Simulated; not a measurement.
# C: a line through a two-coordinate scan

One line of a two-coordinate grid on C (P-3m1, No. 164; 4 atoms in the cell): lattice constant a (and b) is varied, at lattice constant c = 21.96 Å.

Computed with an electronic-structure code (DFT PBE+D3(BJ), scalar-relativistic, plane waves, PAW, unless a step's input says otherwise).

17 further runs of the same task are left out: 17 set aside as unsound or not needed. Runs told in other sessions of the task aren't counted.

**1. The system as given**

The structure is trigonal, space group P-3m1 (No. 164). The conventional cell has a = 2.465 Å, b = 2.465 Å, c = 24.131 Å, α = 90.00°, β = 90.00°, γ = 120.00°. C (site symmetry 3m) has 3 C at 1.42 Å in its first shell of neighbours.

As a file:

```cif
data_structure
_symmetry_space_group_name_H-M 'P-3m1'
_symmetry_Int_Tables_number 164
_cell_length_a 2.4653
_cell_length_b 2.4653
_cell_length_c 24.1314
_cell_angle_alpha 90.000
_cell_angle_beta 90.000
_cell_angle_gamma 120.000
_cell_volume 127.02
loop_
_atom_site_label
_atom_site_type_symbol
_atom_site_symmetry_multiplicity
_atom_site_Wyckoff_symbol
_atom_site_fract_x
_atom_site_fract_y
_atom_site_fract_z
_atom_site_occupancy
C1 C 2 c 0.00000 0.00000 0.57052 1
C2 C 2 d 0.33333 0.66667 0.42946 1
```

It goes back to an entry of the Materials Project, which need not be the stable form.

It is the result of an earlier relaxation at this level (volume 31.75 Å³/atom; gap on the mesh: none (metal)).

**2. The scan**

The energy is mapped over the lattice constants a and c of the conventional cell.

The axes are (1) lattice constant a (and b): 7 values from 2.391 to 2.539 Å; (2) lattice constant c: 7 values from 21.96 to 26.30 Å.

Nothing else is relaxed (fractional coordinates fixed). Energies count from the relaxed crystal. Points are written as (first, second).

**3. Grid point (2.391 Å, 21.96 Å)**

input.yaml reads:

```yaml
crystal:
  lattice:
    - [2.3913, 0.0, 0.0]
    - [-1.19565, 2.0709265481, 0.0]
    - [0.0, 0.0, 21.9596]
  atoms:
    - { symbol: C, position: [0.0, 0.0, 0.5705184907] }
    - { symbol: C, position: [0.0, 0.0, 0.4294815093] }
    - { symbol: C, position: [0.3333333333, 0.6666666667, 0.4294635552] }
    - { symbol: C, position: [0.6666666667, 0.3333333333, 0.5705364448] }
basis:
  ecutwfc: 520.0
kpoints:
  mp_grid: { grid: [18, 18, 2] }
hamiltonian:
  xc: pbe
  pseudopotentials: { kind: paw, paw: { folder: soft_1 } }
  dispersion: d3bj
scf:
  occupations: { method: gaussian, width: 0.15 }
output:
  forces: true
  stress: true
  eigenvalues: true
```

Started as:

```
$ dft run input.yaml --threads 2 --pin off --max-ram 4096MiB --backend cpu --events-out ev --progress --plain --runs-dir out
```

Log, cut to the lines that bear on the results:

```text
Warning: RAYON_NUM_THREADS=2 ignored (pool sized by the plan → 2); use --threads N
[...]
Pseudopotentials: kind: paw
Pseudopotential: C, paw, valence charge 4, recommended cutoff 420 eV (normal), <dir>
Functional definition: PBE
[...]
Crystal: 4 atoms, lattice volume = 108.748 Å³
Basis set: ecut = 520 eV, 2979 PW (Γ), exchange–correlation on 36×36×360 points (8 copies of the dense FFT grid, shifted against one another)
Bands: 12, of which v1, the nominal top of the filled ones, is band 8 counted from 1 (7 counted from 0)
Symmetry: 12 space group operations
Space group: P-3m1 (ITA 164), of the structure as read, at distance tolerance 4.8e-5 Å
k-points: 74 of 648
[...]
SCF iter   1: F=—  HF=-1006.814818 eV  |F-HF|=—  |Δ(HF+E_count)|=         —  Δρ=8.18e-2  dr2=6.50e0  ethr=3.10e-3  ⟨swp⟩=7.4  Hψ=6649  notcnv=0
[...]
SCF iter   8: F=-1003.927871 eV  HF=-1003.927871 eV  |F-HF|=1.53e-8  |Δ(HF+E_count)|=   4.09e-7  Δρ=5.21e-6  dr2=2.74e-8  ethr=6.25e-10  ⟨swp⟩=11.2  Hψ=6830  notcnv=0
[...]
SCF converged after 8 iterations
Free energy (F): -1003.927871 eV
[...]
E sigma→0 (E₀):  -1003.927348 eV
Entropy (-TS):   -0.001045 eV (-0.261 meV/atom)
Fermi energy:    -0.454275 eV
[...]
--- Forces (eV/Å), atoms counted from 1 ---
  atom   1  C     -0.00000000     0.00000000     0.07108687
  atom   2  C      0.00000000     0.00000000    -0.07108687
  atom   3  C     -0.00000000     0.00000000    -0.09017582
  atom   4  C      0.00000000     0.00000000     0.09017582
[...]
--- Stress (GPa, compression-positive) ---
       13.893272       0.000000       0.000000
        0.000000      13.893272       0.000000
        0.000000       0.000000       0.732973
  P = ⅓ Tr σ = 9.5065 GPa (95.065 kbar)
--- Band table (eV; the first three rows and the last of 74) ---
  k-point 0: bands = ["-20.8354", "-20.5721", "-9.3583", "-7.9730", "-3.4196", "-3.4196", "-3.4021", "-3.4021", "2.7753", "3.1278", "3.8239", "4.6637"]
[...]
```

It took 9 s on 2 threads of Arm Neoverse N1, shared host; peak memory 0.42 GiB.

On the map this point reads 75 meV/atom.

**4. Point (2.416 Å, 21.96 Å)**

Changes to input.yaml since step 3:

```diff
@@ -2,4 +2,4 @@
   lattice:
-    - [2.3913, 0.0, 0.0]
-    - [-1.19565, 2.0709265481, 0.0]
+    - [2.416, 0.0, 0.0]
+    - [-1.208, 2.0923173755, 0.0]
     - [0.0, 0.0, 21.9596]
@@ -24 +24,5 @@
   eigenvalues: true
+  write_density: true
+  write_potential: true
+  elf: true
+  volumetric_format: npy
```

Started as:

```
$ dft run input.yaml --threads 2 --pin off --max-ram 4096MiB --backend cpu --events-out ev --progress --plain --runs-dir out
```

Log, cut to the lines that bear on the results:

```text
Warning: RAYON_NUM_THREADS=2 ignored (pool sized by the plan → 2); use --threads N
[...]
[... 3 set-up lines as earlier in the session ...]
[...]
Crystal: 4 atoms, lattice volume = 111.007 Å³
Basis set: ecut = 520 eV, 3027 PW (Γ), exchange–correlation on 36×36×360 points (8 copies of the dense FFT grid, shifted against one another)
Bands: 12, of which v1, the nominal top of the filled ones, is band 8 counted from 1 (7 counted from 0)
[... 2 set-up lines as earlier in the session ...]
k-points: 74 of 648
[...]
SCF iter   1: F=—  HF=-1006.726367 eV  |F-HF|=—  |Δ(HF+E_count)|=         —  Δρ=7.79e-2  dr2=5.99e0  ethr=3.10e-3  ⟨swp⟩=7.2  Hψ=6537  notcnv=0
[...]
SCF iter   8: F=-1004.087146 eV  HF=-1004.087146 eV  |F-HF|=2.07e-8  |Δ(HF+E_count)|=   4.54e-7  Δρ=5.99e-6  dr2=3.72e-8  ethr=6.25e-10  ⟨swp⟩=15.5  Hψ=9413  notcnv=0
[...]
SCF converged after 8 iterations
Free energy (F): -1004.087146 eV
[...]
E sigma→0 (E₀):  -1004.086623 eV
Entropy (-TS):   -0.001045 eV (-0.261 meV/atom)
Fermi energy:    -0.594836 eV
[...]
--- Forces (eV/Å), atoms counted from 1 ---
  atom   1  C     -0.00000000     0.00000000     0.07118019
  atom   2  C      0.00000000    -0.00000000    -0.07118019
  atom   3  C     -0.00000000     0.00000000    -0.09224440
  atom   4  C      0.00000000    -0.00000000     0.09224440
[...]
--- Stress (GPa, compression-positive) ---
        8.786252       0.000000       0.000000
       -0.000000       8.786252       0.000000
        0.000000       0.000000       0.727213
  P = ⅓ Tr σ = 6.0999 GPa (60.999 kbar)
--- Band table (eV; the first three rows and the last of 74) ---
  k-point 0: bands = ["-20.7241", "-20.4576", "-9.2845", "-7.8872", "-3.5799", "-3.5799", "-3.5614", "-3.5614", "2.7371", "3.0855", "3.7797", "4.6205"]
[...]
```

Run time: 12 s. Hardware: 2 threads of Arm Neoverse N1, shared host; peak memory 0.43 GiB.

Density in a lattice plane of the grid's cell (edges 2.42 and 21.96 Å, at 0.000 of the third edge), which holds C.

Ten even steps from '0' (0.00 e/Å³) to '9' (1.27 e/Å³):
```
000000
000000
000000
000000
000000
000000
000000
653235
985458
000000
985458
653235
000000
000000
000000
000000
000000
000000
000000
000000
```
Columns run along the first of these edges and rows up along the second, over one cell in 6 and 20 even steps from the bottom left corner. Atoms in the plane (fractional): C at (0.00, 0.57), C at (0.00, 0.43).

ELF in the same plane.

Ten even steps from '0' (0.00) to '9' (0.71):
```
000000
000000
000000
000000
000000
000000
110001
898689
599799
000000
599799
898689
110001
000000
000000
000000
000000
000000
000000
000000
```
Columns run along the first of these edges and rows up along the second, over one cell in 6 and 20 even steps from the bottom left corner. Atoms in the plane (fractional): C at (0.00, 0.57), C at (0.00, 0.43).

Both are smooth fields of the valence electrons: close to the nuclei they are not physical.

Maxima of ELF outside the ion cores: 0.94 on the C–C line, 0.6 Å from C.

Energy on the map's scale: 35 meV/atom.

**5. The run at (2.465 Å, 21.96 Å)**

Changes to input.yaml since step 4:

```diff
@@ -2,4 +2,4 @@
   lattice:
-    - [2.416, 0.0, 0.0]
-    - [-1.208, 2.0923173755, 0.0]
+    - [2.465307713, 0.0, 0.0]
+    - [-1.2326538565, 2.1350191076, 0.0]
     - [0.0, 0.0, 21.9596]
@@ -24,5 +24 @@
   eigenvalues: true
-  write_density: true
-  write_potential: true
-  elf: true
-  volumetric_format: npy
```

Started as:

```
$ dft run input.yaml --threads 2 --pin off --max-ram 4096MiB --backend cpu --events-out ev --progress --plain --runs-dir out
```

Log, cut to the lines that bear on the results:

```text
Warning: RAYON_NUM_THREADS=2 ignored (pool sized by the plan → 2); use --threads N
[...]
[... 3 set-up lines as earlier in the session ...]
[...]
Crystal: 4 atoms, lattice volume = 115.584 Å³
Basis set: ecut = 520 eV, 3123 PW (Γ), exchange–correlation on 40×40×360 points (8 copies of the dense FFT grid, shifted against one another)
Bands: 12, of which v1, the nominal top of the filled ones, is band 8 counted from 1 (7 counted from 0)
[... 1 set-up line as earlier in the session ...]
Space group: P-3m1 (ITA 164), of the structure as read, at distance tolerance 4.9e-5 Å
k-points: 74 of 648
[...]
SCF iter   1: F=—  HF=-1006.402857 eV  |F-HF|=—  |Δ(HF+E_count)|=         —  Δρ=7.07e-2  dr2=5.09e0  ethr=3.10e-3  ⟨swp⟩=6.9  Hψ=6461  notcnv=0
[...]
SCF iter   8: F=-1004.207132 eV  HF=-1004.207132 eV  |F-HF|=2.39e-8  |Δ(HF+E_count)|=   2.91e-7  Δρ=5.57e-6  dr2=4.10e-8  ethr=6.25e-10  ⟨swp⟩=10.1  Hψ=6585  notcnv=0
[...]
SCF converged after 8 iterations
Free energy (F): -1004.207132 eV
[...]
E sigma→0 (E₀):  -1004.206609 eV
Entropy (-TS):   -0.001045 eV (-0.261 meV/atom)
Fermi energy:    -0.862279 eV
[...]
--- Forces (eV/Å), atoms counted from 1 ---
  atom   1  C      0.00000000     0.00000000     0.07157459
  atom   2  C      0.00000000    -0.00000000    -0.07157459
  atom   3  C      0.00000000     0.00000000    -0.09714526
  atom   4  C      0.00000000    -0.00000000     0.09714526
[...]
--- Stress (GPa, compression-positive) ---
       -0.053711      -0.000000       0.000000
       -0.000000      -0.053711       0.000000
        0.000000       0.000000       0.720970
  P = ⅓ Tr σ = 0.2045 GPa (2.045 kbar)
--- Band table (eV; the first three rows and the last of 74) ---
  k-point 0: bands = ["-20.5037", "-20.2307", "-9.1434", "-7.7238", "-3.8777", "-3.8777", "-3.8572", "-3.8572", "2.6631", "3.0033", "3.6947", "4.5365"]
[...]
```

Run time: 9.1 s. Hardware: 2 threads of Arm Neoverse N1, shared host; peak memory 0.43 GiB.

That is 5 meV/atom from the zero.

**6. Point (2.515 Å, 21.96 Å)**

Changes to input.yaml since step 5:

```diff
@@ -2,4 +2,4 @@
   lattice:
-    - [2.465307713, 0.0, 0.0]
-    - [-1.2326538565, 2.1350191076, 0.0]
+    - [2.5146, 0.0, 0.0]
+    - [-1.2573, 2.1777074804, 0.0]
     - [0.0, 0.0, 21.9596]
```

Started as:

```
$ dft run input.yaml --threads 2 --pin off --max-ram 4096MiB --backend cpu --events-out ev --progress --plain --runs-dir out
```

Log, cut to the lines that bear on the results:

```text
Warning: RAYON_NUM_THREADS=2 ignored (pool sized by the plan → 2); use --threads N
[...]
[... 3 set-up lines as earlier in the session ...]
[...]
Crystal: 4 atoms, lattice volume = 120.252 Å³
Basis set: ecut = 520 eV, 3261 PW (Γ), exchange–correlation on 40×40×360 points (8 copies of the dense FFT grid, shifted against one another)
Bands: 12, of which v1, the nominal top of the filled ones, is band 8 counted from 1 (7 counted from 0)
[... 2 set-up lines as earlier in the session ...]
k-points: 74 of 648
[...]
SCF iter   1: F=—  HF=-1005.911180 eV  |F-HF|=—  |Δ(HF+E_count)|=         —  Δρ=6.41e-2  dr2=4.30e0  ethr=3.10e-3  ⟨swp⟩=6.6  Hψ=6290  notcnv=0
[...]
SCF converged after 9 iterations
an eigenvalue changed by more than its tolerance at an iteration that met the thresholds in force, so the SCF went on 1 time: the last check found none over its tolerance
Free energy (F): -1004.097600 eV
[...]
E sigma→0 (E₀):  -1004.097077 eV
Entropy (-TS):   -0.001045 eV (-0.261 meV/atom)
Fermi energy:    -1.113387 eV
[...]
--- Forces (eV/Å), atoms counted from 1 ---
  atom   1  C      0.00000000     0.00000000     0.07240520
  atom   2  C     -0.00000000    -0.00000000    -0.07240520
  atom   3  C     -0.00000000     0.00000000    -0.10313205
  atom   4  C      0.00000000    -0.00000000     0.10313205
[...]
--- Stress (GPa, compression-positive) ---
       -7.181410       0.000000       0.000000
        0.000000      -7.181410       0.000000
        0.000000       0.000000       0.722332
  P = ⅓ Tr σ = -4.5468 GPa (-45.468 kbar)
--- Band table (eV; the first three rows and the last of 74) ---
  k-point 0: bands = ["-20.2866", "-20.0073", "-9.0100", "-7.5705", "-4.1483", "-4.1483", "-4.1258", "-4.1258", "2.5924", "2.9243", "3.6193", "4.4601"]
[...]
```

It took 10 s on 2 threads of Arm Neoverse N1, shared host; peak memory 0.45 GiB.

Energy on the map's scale: 33 meV/atom.

**7. Grid point (2.539 Å, 21.96 Å)**

Changes to input.yaml since step 6:

```diff
@@ -2,4 +2,4 @@
   lattice:
-    - [2.5146, 0.0, 0.0]
-    - [-1.2573, 2.1777074804, 0.0]
+    - [2.5393, 0.0, 0.0]
+    - [-1.26965, 2.1990983078, 0.0]
     - [0.0, 0.0, 21.9596]
@@ -24 +24,5 @@
   eigenvalues: true
+  write_density: true
+  write_potential: true
+  elf: true
+  volumetric_format: npy
```

Started as:

```
$ dft run input.yaml --threads 2 --pin off --max-ram 4096MiB --backend cpu --events-out ev --progress --plain --runs-dir out
```

Log, cut to the lines that bear on the results:

```text
Warning: RAYON_NUM_THREADS=2 ignored (pool sized by the plan → 2); use --threads N
[...]
[... 3 set-up lines as earlier in the session ...]
[...]
Crystal: 4 atoms, lattice volume = 122.626 Å³
Basis set: ecut = 520 eV, 3333 PW (Γ), exchange–correlation on 40×40×360 points (8 copies of the dense FFT grid, shifted against one another)
Bands: 12, of which v1, the nominal top of the filled ones, is band 8 counted from 1 (7 counted from 0)
[... 1 set-up line as earlier in the session ...]
Space group: P-3m1 (ITA 164), of the structure as read, at distance tolerance 5.0e-5 Å
k-points: 74 of 648
[...]
SCF iter   1: F=—  HF=-1005.611217 eV  |F-HF|=—  |Δ(HF+E_count)|=         —  Δρ=6.11e-2  dr2=3.95e0  ethr=3.10e-3  ⟨swp⟩=6.6  Hψ=6247  notcnv=0
[...]
SCF converged after 9 iterations
an eigenvalue changed by more than its tolerance at an iteration that met the thresholds in force, so the SCF went on 1 time: the last check found none over its tolerance
Free energy (F): -1003.968345 eV
[...]
E sigma→0 (E₀):  -1003.967823 eV
Entropy (-TS):   -0.001045 eV (-0.261 meV/atom)
Fermi energy:    -1.233494 eV
[...]
--- Forces (eV/Å), atoms counted from 1 ---
  atom   1  C      0.00000000     0.00000000     0.07295743
  atom   2  C      0.00000000    -0.00000000    -0.07295743
  atom   3  C      0.00000000     0.00000000    -0.10649577
  atom   4  C      0.00000000    -0.00000000     0.10649577
[...]
--- Stress (GPa, compression-positive) ---
      -10.204761      -0.000000       0.000000
        0.000000     -10.204761       0.000000
        0.000000       0.000000       0.724164
  P = ⅓ Tr σ = -6.5618 GPa (-65.618 kbar)
--- Band table (eV; the first three rows and the last of 74) ---
  k-point 0: bands = ["-20.1793", "-19.8968", "-8.9459", "-7.4973", "-4.2746", "-4.2746", "-4.2510", "-4.2510", "2.5579", "2.8856", "3.5809", "4.4216"]
[...]
```

It took 14 s on 2 threads of Arm Neoverse N1, shared host; peak memory 0.45 GiB.

Density in a lattice plane of the grid's cell (edges 2.54 and 21.96 Å, at 0.000 of the third edge), which holds C.

Ten even steps from '0' (0.00 e/Å³) to '9' (1.25 e/Å³):
```
000000
000000
000000
000000
000000
000000
000000
643234
985358
000000
985358
643234
000000
000000
000000
000000
000000
000000
000000
000000
```
Columns run along the first of these edges and rows up along the second, over one cell in 6 and 20 even steps from the bottom left corner. Atoms in the plane (fractional): C at (0.00, 0.57), C at (0.00, 0.43).

ELF in the same plane.

Ten even steps from ' ' (0.00) to '@' (0.70):
```
            
            
            
            
            
            
....      ..
@@@@%%**%%@@
++@@@@##@@@@
            
++@@@@##@@@@
@@@@%%**%%@@
....      ..
            
            
            
            
            
            
            
```
Columns run along the first of these edges and rows up along the second, over one cell in 6 and 20 even steps from the bottom left corner. Atoms in the plane (fractional): C at (0.00, 0.57), C at (0.00, 0.43).

Both are smooth fields of the valence electrons: close to the nuclei they are not physical.

The highest ELF values outside the cores: 0.94 on the C–C line, 0.7 Å from C.

On the map this point reads 65 meV/atom.

**8. Results**

| lattice constant a (and b) (Å) | step | energy (meV/atom) | slope (meV/atom per Å) | pressure (GPa) | largest force on an atom (eV/Å) |
| --- | --- | --- | --- | --- | --- |
| 2.391 | 3 | 75 | −1972 | 9.5 | 0.090 |
| 2.416 | 4 | 35 | −1260 | 6.1 | 0.092 |
| 2.441 | – | 12 | −598 | 3.0 | 0.095 |
| 2.465 | 5 | 5 | 8 | 0.2 | 0.097 |
| 2.490 | – | 12 | 564 | −2.3 | 0.100 |
| 2.515 | 6 | 33 | 1072 | −4.5 | 0.103 |
| 2.539 | 7 | 65 | 1538 | −6.6 | 0.106 |

Energies count from the relaxed crystal. Rows without a step come from runs not printed here or follow by symmetry. Slopes come from the forces (and the stress, where the cell changes), not from differences of energies.

The lowest point computed on the line is at 2.465 Å, 5 meV/atom from the zero. The highest point computed, at 2.391 Å, lies 70 meV/atom above the lowest. This is one cut through a surface in two coordinates; the map's lowest point lies off it. With the other coordinates free, the energies away from the reference would be the same or lower.
